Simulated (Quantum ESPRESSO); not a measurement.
# TiClO under changes of volume

One of the cells (17.144 Å³/atom); the others are scaled copies at fixed shape and fractional positions:

```
Ti Cl O
1.0
     3.38000    0.00000    0.00000
     0.00000    3.79000    0.00000
     0.00000    0.00000    8.03000
Ti Cl O
2 2 2
Direct
  0.50000 0.00000 0.87800
  0.00000 0.50000 0.12200
  0.00000 0.00000 0.68000
  0.50000 0.50000 0.32000
  0.00000 0.00000 0.06500
  0.50000 0.50000 0.93500
```

| Quantity | Value |
| --- | --- |
| Program | Quantum ESPRESSO 7.5 |
| Functional | PBEsol |
| Potentials or basis | GBRV 1.5 PBEsol |
| Cutoff | 612 eV |
| Density cutoff | 4898 eV |
| k mesh | 8 × 7 × 4 |
| Occupations | fermi-dirac, width 0.05 eV |
| Spin | no spin polarisation |

```csv
volume (Å³/atom),energy over the lowest point (meV/atom),pressure (GPa),largest force (eV/Å)
16.116,?,?,?
16.459,3.61,3.0,1.829
16.801,0.00,0.5,1.824
17.144,1.45,-1.8,1.817
17.487,7.46,-3.8,1.808
17.830,17.56,-5.6,1.798
18.173,31.33,-7.2,1.786
```

What does the run at 16.116 Å³/atom give?

Energy over the lowest point 12.86 meV/atom; pressure 5.7 GPa; largest force 1.832 eV/Å.

Worked out: A Birch-Murnaghan fit of order 3 (a polynomial in V^(-2/3)) to the other rows has its minimum at 16.87 Å³/atom with B0 = V·E''(V) = 114 GPa and B' = 4.3 at fixed shape and positions, which overstates the stiffness. It gives 12.89 meV/atom at 16.116 Å³/atom, against the run's 12.86, and -dE/dV = 5.8 GPa, against 5.7.

Energies are extrapolated to zero smearing.

Cost: 7 timed runs behind this (PBEsol single point; inputs of 6 atoms) took 64 to 72 s of wall time each (median 65 s), on 2 MPI ranks of Arm Neoverse V2. Launch command: `OMP_NUM_THREADS=1 mpirun -n 2 pw.x -nk 2 -in pw.in > pw.out`. The hosts were shared with other jobs.
